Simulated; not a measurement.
# N on a Mo(110) slab cut from the Im-3m phase: a line through an energy map

Aim: follow the energy of N on a Mo(110) slab cut from the Im-3m phase (3 atoms of substrate and one adsorbate in a 1 × 1 cell) along one coordinate, position of N4 along the second surface vector, from above Mo3, with the other held at position of N4 along the first surface vector, from above Mo3 = 0.167.

The COD entry's cell or inner coordinates are ideal or old and differ from later refinements, so a difference from it is no clean test against experiment.

Program: an electronic-structure code. Level of theory: DFT PBE, scalar-relativistic, plane waves, PAW. These are calculated values, not measurements.

## 1. The system as given

The structure is monoclinic, space group Cm (No. 8). The conventional cell has a = 3.160 Å, b = 4.470 Å, c = 19.808 Å, α = 90.00°, β = 90.00°, γ = 90.00°. Around Mo (site symmetry m) lie 6 Mo at 2.67 to 2.74 Å. Mo (site symmetry m) is surrounded by 8 Mo at 2.67 to 2.74 Å. Mo (site symmetry m) has 1 N at 1.78 Å as nearest neighbours. Around N (site symmetry m) lie 1 Mo at 1.78 Å.

Structure file:

```xyz
4
Lattice="2.7370 0.0000 0.0000 -0.9123 2.5805 0.0000 0.0000 0.0000 19.8082" Properties=species:S:1:pos:R:3 pbc="T T T"
Mo    0.9123    1.2903    4.0000
Mo    0.0000    0.0000    6.1542
Mo    0.9123    1.2903    8.3082
N     1.2165    1.7203   10.0082
```

This is the geometry of the first run shown, built on a cell relaxed beforehand with the same method.

## 2. Plan of the line

Atoms count from 1 in the order of the input.

N is moved over the surface cell; relaxed at each place: the height of the adsorbate's atoms; substrate rigid; the origin of the map has the adsorbate above Mo3.

First coordinate, position of N4 along the first surface vector, from above Mo3: 6 values from 0.000 to 0.833, periodic. Second coordinate, position of N4 along the second surface vector, from above Mo3: 6 values from 0.000 to 0.833, periodic.

Relaxed at each point: the height of the adsorbate's atoms; substrate rigid. Points are written as (first, second).

The two vectors of the plane (Å): (2.737, 0.000, 0.000); (-0.912, 2.580, 0.000).

## 3. Grid point (1/6, 1/6) of the map's two axes

File input.yaml:

```yaml
crystal:
  lattice:
    - [2.7370454666, 0.0, 0.0]
    - [-0.9123484889, 2.5805112132, 0.0]
    - [0.0, 0.0, 19.8082440453]
  atoms:
    - { symbol: Mo, position: [0.5, 0.5, 0.2019361227] }
    - { symbol: Mo, position: [0.0, 0.0, 0.3106875856] }
    - { symbol: Mo, position: [0.5, 0.5, 0.4194336472] }
    - { symbol: "N", position: [0.6666666667, 0.6666666667, 0.5052564994] }
basis:
  ecutwfc: 420
kpoints:
  mp_grid: { grid: [10, 10, 1] }
hamiltonian:
  xc: pbe
  pseudopotentials: { kind: paw, paw: { folder: soft_1 } }
scf:
  occupations: { method: gaussian, width: 0.1 }
output:
  forces: true
  eigenvalues: true
relax:
  adjacent_minimum: "off"
  f_tol: 0.025
  max_steps: 16
  constraints: [{ sites: [0, 1, 2] }, { sites: [3], fix: xy }]
efield:
  axis: 3
  dipole_correction: true
  ramp_width: 0.04
```

Started as:

```console
> dft run input.yaml --threads 1 --pin off --max-ram 3072MiB --backend cpu --events-out ev --progress --plain --runs-dir out
```

The log of the run (excerpt; [...] marks lines left out):

```text
Warning: RAYON_NUM_THREADS=1 ignored (pool sized by the plan → 1); use --threads N
[...]
Pseudopotentials: kind: paw
Pseudopotential: Mo, paw, valence charge 14, recommended cutoff 420 eV (normal), <dir>
Pseudopotential: N, paw, valence charge 5, recommended cutoff 420 eV (normal), <dir>
Functional definition: PBE
[...]
Crystal: 4 atoms, lattice volume = 139.905 Å³
Basis set: ecut = 420 eV, 2761 PW (Γ), exchange–correlation on 40×40×270 points (8 copies of the dense FFT grid, shifted against one another)
Bands: 29, of which v1, the nominal top of the filled ones, is band 24 counted from 1 (23 counted from 0)
Symmetry: 2 space group operations
Space group: Cm (ITA 8), of the structure as read, at distance tolerance 5.2e-5 Å
k-points: 31 of 100 (time reversal used)
[...]
SCF iter   1: F=—  HF=-15252.609638 eV  |F-HF|=—  |Δ(HF+E_count)|=         —  Δρ=1.04e-1  dr2=5.35e1  ethr=3.10e-3  p=0.000 e·Å  D=3.28e-7 V/Å  ΔV_dip=-0.00 eV  dr2_dipole=2.38e1  V_vac-E_F(+/−)=6.58/6.58 eV  ⟨swp⟩=7.6  Hψ=4534  notcnv=0
[...]
relax step   1: F+E_penalty+E_count = -15248.25922474 eV  Δ(F+E_penalty+E_count) = +0.000e0 eV  max|allowed force component| = 2.557e0 eV/Å  Δτ_max = 0.0000 Å  (11 SCF iters, dr2 threshold 1.56e-5 eV, accepted)
[...]
relax step   4: F+E_penalty+E_count = -15248.40084703 eV  Δ(F+E_penalty+E_count) = -1.825e-3 eV  max|allowed force component| = 1.132e-2 eV/Å  Δτ_max = 0.0105 Å  (5 SCF iters, dr2 threshold 1.15e-5 eV, accepted)
[...]
relax step   5: F+E_penalty+E_count = -15248.40084793 eV  Δ(F+E_penalty+E_count) = -8.985e-7 eV  max|allowed force component| = 1.159e-2 eV/Å  Δτ_max = 0.0000 Å  (3 SCF iters, accepted)
SCF converged after 3 iterations
Free energy (F): -15248.400848 eV
[...]
E sigma→0 (E₀):  -15248.391358 eV
Entropy (-TS):   -0.018981 eV (-4.745 meV/atom)
Fermi energy:    3.798137 eV
Dipole field:    D = -0.153295 V/Å  (p = -0.118523 e·Å, saw-weighted, corrected)
Work function:   Φ+ = 7.4295 eV   Φ− = 4.3929 eV
Levels:          The Fermi level and band energies are counted from a zero that moves with the ramp; work functions are not
[...]
--- Forces (eV/Å), atoms counted from 1 ---
  atom   1  Mo     0.14561319     0.20592815     0.31358969
  atom   2  Mo    -0.26989663    -0.38169147    -2.02280753
  atom   3  Mo    -0.22958496    -0.32468217     1.72069991
  atom   4  N      0.35385200     0.50042230    -0.01158777
[...]
--- Band table (eV; the first three rows and the last of 31) ---
[...]
--- Relaxed structure (5 steps of the walk, 5 accepted, 0 SCFs on fresh bases) ---
  F+E_penalty+E_count = -15248.40084793 eV   max|allowed force component| = 1.159e-2 eV/Å
  atoms:
    - { symbol: Mo, position: [0.5, 0.5, 0.20193612270000005] }
    - { symbol: Mo, position: [0.0, 0.0, 0.31068758560000004] }
    - { symbol: Mo, position: [0.5, 0.5, 0.4194336472000001] }
    - { symbol: N, position: [0.6666666667000001, 0.6666666667000001, 0.5002241102621965] }
```

It took 28 s on 1 thread of Intel Xeon 6975P-C (Granite Rapids), shared host; peak memory 0.46 GiB.

The steps of the relaxation:

```
step  E - E(step 1) (eV/cell)  largest force component (eV/Å)
   1                   0.0000                          2.5568
   2                  -0.1154                          1.2379
   3                  -0.1398                          0.3643
   4                  -0.1416                          0.0113
   5                  -0.1416                          0.0116
```

Step 1 is the start.

A dipole layer in the vacuum cancels the field that periodic copies would set up if the slab's two faces differ.

Atoms 1, 2, 3 (counted from 1; the input counts from 0) are held at their places.

Read from this run: work function 7.43 eV (top face), 4.39 eV (bottom face); dipole along +c -0.119 e·Å per cell.

## 4. Grid point (1/6, 2/6) of the map's two axes

Changes to input.yaml since step 3:

```diff
@@ -9,3 +9,3 @@
     - { symbol: Mo, position: [0.5, 0.5, 0.4194336472] }
-    - { symbol: "N", position: [0.6666666667, 0.6666666667, 0.5052564994] }
+    - { symbol: "N", position: [0.6666666667, 0.8333333333, 0.4991984157] }
 basis:
```

Started as:

```console
> dft run input.yaml --threads 1 --pin off --max-ram 3072MiB --backend cpu --events-out ev --progress --plain --runs-dir out
```

The log of the run (excerpt; [...] marks lines left out):

```text
Warning: RAYON_NUM_THREADS=1 ignored (pool sized by the plan → 1); use --threads N
[...]
[... 4 set-up lines as earlier in the session ...]
[...]
Crystal: 4 atoms, lattice volume = 139.905 Å³
Basis set: ecut = 420 eV, 2761 PW (Γ), exchange–correlation on 40×40×270 points (8 copies of the dense FFT grid, shifted against one another)
Bands: 29, of which v1, the nominal top of the filled ones, is band 24 counted from 1 (23 counted from 0)
Symmetry: 1 space group operations
Space group: P1 (ITA 1), of the structure as read, at distance tolerance 5.2e-5 Å
k-points: 52 of 100 (time reversal used)
[...]
Entropy (-TS):   -0.012558 eV (-3.139 meV/atom)
Fermi energy:    3.845420 eV
Dipole field:    D = -0.138800 V/Å  (p = -0.107316 e·Å, saw-weighted, corrected)
Work function:   Φ+ = 7.2771 eV   Φ− = 4.5278 eV
Levels:          The Fermi level and band energies are counted from a zero that moves with the ramp; work functions are not
[...]
--- Forces (eV/Å), atoms counted from 1 ---
  atom   1  Mo     0.16547164     0.28406588     0.19595586
  atom   2  Mo    -0.27032019    -0.73987547    -1.84956418
  atom   3  Mo     0.19113140    -0.66245554     1.65226168
  atom   4  N     -0.08627590     1.11829455     0.00134777
[...]
--- Band table (eV; the first three rows and the last of 52) ---
[...]
--- Relaxed structure (5 steps of the walk, 5 accepted, 0 SCFs on fresh bases) ---
  F+E_penalty+E_count = -15248.76565780 eV   max|allowed force component| = 1.348e-3 eV/Å
  atoms:
    - { symbol: Mo, position: [0.5, 0.5, 0.20193612270000003] }
    - { symbol: Mo, position: [0.0, 0.0, 0.3106875856] }
    - { symbol: Mo, position: [0.5, 0.5, 0.41943364720000004] }
    - { symbol: N, position: [0.6666666667, 0.8333333333, 0.4940169098893504] }
```

Run time: 42 s. Hardware: 1 thread of Intel Xeon 6975P-C (Granite Rapids), shared host; peak memory 0.52 GiB.

Step by step:

| step | energy from step 1 (eV/cell) | largest force component (eV/Å) |
| --- | --- | --- |
| 1 | 0.0000 | 2.3214 |
| 2 | -0.1129 | 0.8846 |
| 3 | -0.1279 | 0.1345 |
| 4 | -0.1282 | 0.0017 |
| 5 | -0.1282 | 0.0013 |

Step 1 is the start.

This gives work function 7.28 eV (top face), 4.53 eV (bottom face); dipole along +c -0.107 e·Å per cell.

## 5. A further run, with the input changed

Changes to input.yaml since step 4:

```diff
@@ -19,2 +19,3 @@
   occupations: { method: gaussian, width: 0.1 }
+  max_iter: 5
 output:
```

Started as:

```console
> dft run input.yaml --threads 1 --pin off --max-ram 3072MiB --backend cpu --events-out ev --progress --plain --runs-dir out
```

The log of the run:

```text
Warning: RAYON_NUM_THREADS=1 ignored (pool sized by the plan → 1); use --threads N
The last accepted step is kept in <dir> (removed where the run ends without a failure and the disk answers)
Engine: dft, x86_64-unknown-linux-gnu
[... 4 set-up lines as earlier in the session ...]
  parameter kappa = 0.804
  parameter beta = 0.06672455060314922
  exchange = pbe_x(kappa = kappa, mu = beta*pi^2/3)
  correlation = pbe_c(beta = beta)
Crystal: 4 atoms, lattice volume = 139.905 Å³
Basis set: ecut = 420 eV, 2761 PW (Γ), exchange–correlation on 40×40×270 points (8 copies of the dense FFT grid, shifted against one another)
Bands: 29, of which v1, the nominal top of the filled ones, is band 24 counted from 1 (23 counted from 0)
[... 2 set-up lines as earlier in the session ...]
k-points: 52 of 100 (time reversal used)
Non-local potential: Mo, projectors of the file, l = 0: 3, l = 1: 2, l = 2: 2, l = 3: 1
Non-local potential: N, projectors of the file, l = 0: 2, l = 1: 2, l = 2: 1
PAW form: soft (Blöchl's): semilocal exchange-correlation on the pseudo side does not see the compensation charge
PAW one-centre angular grid: Mo, 590 points (default); XC on 64 Gauss nodes
PAW one-centre angular grid: N, 110 points (default); XC on 64 Gauss nodes
Initial density: superposition of atomic densities (neutral atoms: chi_scale 0, normalization atom)
Initial wavefunctions: pseudopotential atomic-orbital guess
Functional: x = pbe(κ = 0.804, μ = 0.2195149727645171), c = pbe(β = 0.06672455060314922)
SCF iter   1: F=—  HF=-15252.986671 eV  |F-HF|=—  |Δ(HF+E_count)|=         —  Δρ=1.05e-1  dr2=5.09e1  ethr=3.10e-3  p=-0.000 e·Å  D=-3.28e-7 V/Å  ΔV_dip=0.00 eV  dr2_dipole=2.14e1  V_vac-E_F(+/−)=6.56/6.56 eV  ⟨swp⟩=7.8  Hψ=7723  notcnv=0
efield: sawtooth ramp at fractional position 0.8306 (placed from the atoms, in the widest stretch of the axis that holds none; the zero of the levels goes with the place), width 0.0400; the density the first Hamiltonian is built on has a dipole p = -0.000 e·Å; the dipole correction subtracts the counter field D = -3.28e-7 V/Å, which shifts the + side's vacuum level by +0.00 eV against the − side's; the planar-averaged density in the ramp window peaks in size at 7.1e-7 e/Å³
preconditioner: auto → LDOS  [metal: Δε(μ)=0.059 eV  Ē_g=6.050 eV  σ=0.100 eV  W_gap=0.31  n_scr=14 (ndim 8)  ℏωp=15.1 eV  f_vac=0.531  D(μ)=1.17/eV (n_scr^D=6)  β→1.0]
SCF iter   2: F=—  HF=-15301.343227 eV  |F-HF|=—  |Δ(HF+E_count)|=    4.84e1  Δρ=2.58e-1  dr2=6.94e2  ethr=3.10e-3  p=-0.809 e·Å  D=-1.05e0 V/Å  ΔV_dip=20.74 eV  dr2_dipole=3.52e2  V_vac-E_F(+/−)=21.26/0.53 eV  ⟨swp⟩=6.9  Hψ=5889  notcnv=0  defer=46  recentre
SCF iter   3: F=—  HF=-15249.131408 eV  |F-HF|=—  |Δ(HF+E_count)|=    5.22e1  Δρ=3.74e-2  dr2=4.67e0  ethr=3.10e-3  p=-0.063 e·Å  D=-8.15e-2 V/Å  ΔV_dip=1.61 eV  dr2_dipole=1.84e0  V_vac-E_F(+/−)=7.11/5.50 eV  ⟨swp⟩=8.9  Hψ=16071  notcnv=0
SCF iter   4: F=—  HF=-15248.646535 eV  |F-HF|=—  |Δ(HF+E_count)|=   4.85e-1  Δρ=8.48e-3  dr2=4.43e-1  ethr=3.10e-3  p=-0.118 e·Å  D=-1.53e-1 V/Å  ΔV_dip=3.03 eV  dr2_dipole=1.91e-1  V_vac-E_F(+/−)=7.76/4.73 eV  ⟨swp⟩=7.8  Hψ=13529  notcnv=0
SCF iter   5: F=—  HF=-15248.650396 eV  |F-HF|=—  |Δ(HF+E_count)|=   3.86e-3  Δρ=8.53e-3  dr2=2.26e-1  ethr=9.43e-4  p=-0.109 e·Å  D=-1.41e-1 V/Å  ΔV_dip=2.79 eV  dr2_dipole=4.27e-2  V_vac-E_F(+/−)=7.45/4.67 eV  ⟨swp⟩=6.5  Hψ=11109  notcnv=0
Error: did not converge after 5 iterations: dr2 = 2.26e-1 (threshold 1.56e-5), under the density mixer `msr1`, which `scf.mixing.algorithm: auto` chose by the deck's other keys (type `scf.mixing.algorithm: msr1` to keep it); raise `scf.max_iter`, which need not help a stalled SCF, or adjust the mixing (`scf.mixing`) or, under a smearing, its width (`scf.occupations.width`, in either direction: another width is another result); this run sums exchange and correlation on more points than the dense box has (`basis.xc_grid`), where a deck that converges on the dense box may not converge: try another level (where the key is left out runs that use forces, runs that use the stress, dielectric runs by a finite field, finite-displacement phonons, runs of phonons.displacement_patterns under a GGA or a meta-GGA, phonons by method: dfpt, dielectric runs by the response, runs on support functions, runs on PAW files under a meta-GGA or a hybrid on one, runs at kind: all_electron or under a hybrid on a GGA, runs under a text's formulas of a gradient, and runs on PAW files that evaluate rPW86 or Becke's exchange or LYP's correlation can take a finer level, which can go by the root key accuracy; a number is taken as typed), or, where it is served, `1`, the dense box, on which forces and the stress change with where the atoms sit on the grid; a lower level also moves a field's Born charges, by the response (dielectric, § Limitations, in the input reference) or by a finite field; under a meta-GGA, try another mixer (`scf.mixing.algorithm: anderson` or `broyden`); mind that the stability of the state on which such a run converges can go unchecked at the default of `scf.lower_state_search`; see `basis.xc_grid`, Limitations — the other mixer that `auto` picks from is left to try (`scf.mixing.algorithm: broyden`); it can need more iterations, either can converge an SCF that the other leaves open, and the two can end on different states; the input reference at `scf.mixing.algorithm` says more, and from which start to try it
```

Wall time 12 s (1 thread of Intel Xeon 6975P-C (Granite Rapids), shared host); peak memory 0.45 GiB.

Residual by cycle in both runs. The quantity is the density residual dr2, in eV.

```tsv
cycle	this run	step 4
1	50.9	50.9
2	694	694
3	4.67	4.67
4	0.443	0.417
5	0.226	0.202
6	-	0.0385
7	-	0.0145
8	-	0.00177
9	-	1.6e-5
10	-	4.1e-6
```

## 6. What went wrong

After 5 cycles the loop was ended unconverged. The density residual dr2 fell from 50.9 to 0.226 eV (threshold 1.6e-5) and was still falling. Its numbers are not properties of the system.

In the input, scf.max_iter is 5. The run was allowed too few self-consistency cycles to reach its threshold.

Remedy: delete scf.max_iter (the default then holds).

## 7. Grid point (1/6, 3/6) of the map's two axes

Changes to input.yaml since step 4:

```diff
@@ -9,3 +9,3 @@
     - { symbol: Mo, position: [0.5, 0.5, 0.4194336472] }
-    - { symbol: "N", position: [0.6666666667, 0.8333333333, 0.4991984157] }
+    - { symbol: "N", position: [0.6666666667, 1.0, 0.488091929] }
 basis:
```

Started as:

```console
> dft run input.yaml --threads 1 --pin off --max-ram 3072MiB --backend cpu --events-out ev --progress --plain --runs-dir out
```

The log of the run (excerpt; [...] marks lines left out):

```text
Warning: RAYON_NUM_THREADS=1 ignored (pool sized by the plan → 1); use --threads N
[...]
[... 4 set-up lines as earlier in the session ...]
[...]
Crystal: 4 atoms, lattice volume = 139.905 Å³
Basis set: ecut = 420 eV, 2761 PW (Γ), exchange–correlation on 40×40×270 points (8 copies of the dense FFT grid, shifted against one another)
Bands: 29, of which v1, the nominal top of the filled ones, is band 24 counted from 1 (23 counted from 0)
[... 2 set-up lines as earlier in the session ...]
k-points: 52 of 100 (time reversal used)
[...]
Entropy (-TS):   -0.012903 eV (-3.226 meV/atom)
Fermi energy:    4.019882 eV
Dipole field:    D = -0.100162 V/Å  (p = -0.077442 e·Å, saw-weighted, corrected)
Work function:   Φ+ = 6.6230 eV   Φ− = 4.6389 eV
Levels:          The Fermi level and band energies are counted from a zero that moves with the ramp; work functions are not
[...]
--- Forces (eV/Å), atoms counted from 1 ---
  atom   1  Mo     0.03450349     0.16154222     0.00289840
  atom   2  Mo    -0.24150338    -0.48039539    -1.68579022
  atom   3  Mo    -0.04367674    -1.62931124     1.68715863
  atom   4  N      0.25067223     1.94816670    -0.00428094
[...]
--- Band table (eV; the first three rows and the last of 52) ---
[...]
--- Relaxed structure (5 steps of the walk, 5 accepted, 0 SCFs on fresh bases) ---
  F+E_penalty+E_count = -15249.52286028 eV   max|allowed force component| = 4.281e-3 eV/Å
  atoms:
    - { symbol: Mo, position: [0.5, 0.5, 0.20193612270000003] }
    - { symbol: Mo, position: [0.0, 0.0, 0.3106875856] }
    - { symbol: Mo, position: [0.5, 0.5, 0.41943364720000004] }
    - { symbol: N, position: [0.6666666667, 1.0, 0.48077481575924125] }
```

Run time: 45 s. Hardware: 1 thread of Intel Xeon 6975P-C (Granite Rapids), shared host; peak memory 0.52 GiB.

The steps of the relaxation:

| step | E - E(step 1) (eV/cell) | largest force component (eV/Å) |
| --- | --- | --- |
| 1 | 0.0000 | 2.6526 |
| 2 | -0.1877 | 0.9206 |
| 3 | -0.2075 | 0.1382 |
| 4 | -0.2079 | 0.0044 |
| 5 | -0.2079 | 0.0043 |

Step 1 is the start.

Read from this run: work function 6.62 eV (top face), 4.64 eV (bottom face); dipole along +c -0.077 e·Å per cell.

## 8. The run at (1/6, 4/6) of the map's two axes

Changes to input.yaml since step 7:

```diff
@@ -9,3 +9,3 @@
     - { symbol: Mo, position: [0.5, 0.5, 0.4194336472] }
-    - { symbol: "N", position: [0.6666666667, 1.0, 0.488091929] }
+    - { symbol: "N", position: [0.6666666667, 1.1666666667, 0.4921306514] }
 basis:
```

Started as:

```console
> dft run input.yaml --threads 1 --pin off --max-ram 3072MiB --backend cpu --events-out ev --progress --plain --runs-dir out
```

The log of the run (excerpt; [...] marks lines left out):

```text
Warning: RAYON_NUM_THREADS=1 ignored (pool sized by the plan → 1); use --threads N
[...]
[... 4 set-up lines as earlier in the session ...]
[...]
Crystal: 4 atoms, lattice volume = 139.905 Å³
Basis set: ecut = 420 eV, 2761 PW (Γ), exchange–correlation on 40×40×270 points (8 copies of the dense FFT grid, shifted against one another)
Bands: 29, of which v1, the nominal top of the filled ones, is band 24 counted from 1 (23 counted from 0)
[... 2 set-up lines as earlier in the session ...]
k-points: 52 of 100 (time reversal used)
[...]
Entropy (-TS):   -0.015781 eV (-3.945 meV/atom)
Fermi energy:    4.004626 eV
Dipole field:    D = -0.110839 V/Å  (p = -0.085696 e·Å, saw-weighted, corrected)
Work function:   Φ+ = 6.7917 eV   Φ− = 4.5962 eV
Levels:          The Fermi level and band energies are counted from a zero that moves with the ramp; work functions are not
[...]
--- Forces (eV/Å), atoms counted from 1 ---
  atom   1  Mo    -0.02811250    -0.04570498     0.02372742
  atom   2  Mo    -0.12674578     0.19184831    -1.41568836
  atom   3  Mo    -1.34987946     1.26429526     1.38837073
  atom   4  N      1.50476804    -1.41046164     0.00363372
[...]
--- Band table (eV; the first three rows and the last of 52) ---
[...]
--- Relaxed structure (4 steps of the walk, 4 accepted, 0 SCFs on fresh bases) ---
  F+E_penalty+E_count = -15249.29343669 eV   max|allowed force component| = 3.634e-3 eV/Å
  atoms:
    - { symbol: Mo, position: [0.5, 0.5, 0.20193612270000003] }
    - { symbol: Mo, position: [0.0, 0.0, 0.3106875856] }
    - { symbol: Mo, position: [0.5, 0.5, 0.41943364720000004] }
    - { symbol: N, position: [0.6666666667, 1.1666666667, 0.4859491010813981] }
```

Run time: 36 s. Hardware: 1 thread of Intel Xeon 6975P-C (Granite Rapids), shared host; peak memory 0.51 GiB.

Step by step:

| step | E - E(step 1) (eV/cell) | largest force component (eV/Å) |
| --- | --- | --- |
| 1 | 0.0000 | 2.1589 |
| 2 | -0.1218 | 0.8813 |
| 3 | -0.1414 | 0.0557 |
| 4 | -0.1415 | 0.0036 |

Step 1 is the start.

From the log: work function 6.79 eV (top face), 4.60 eV (bottom face); dipole along +c -0.086 e·Å per cell.

[end of part 1 of 2]
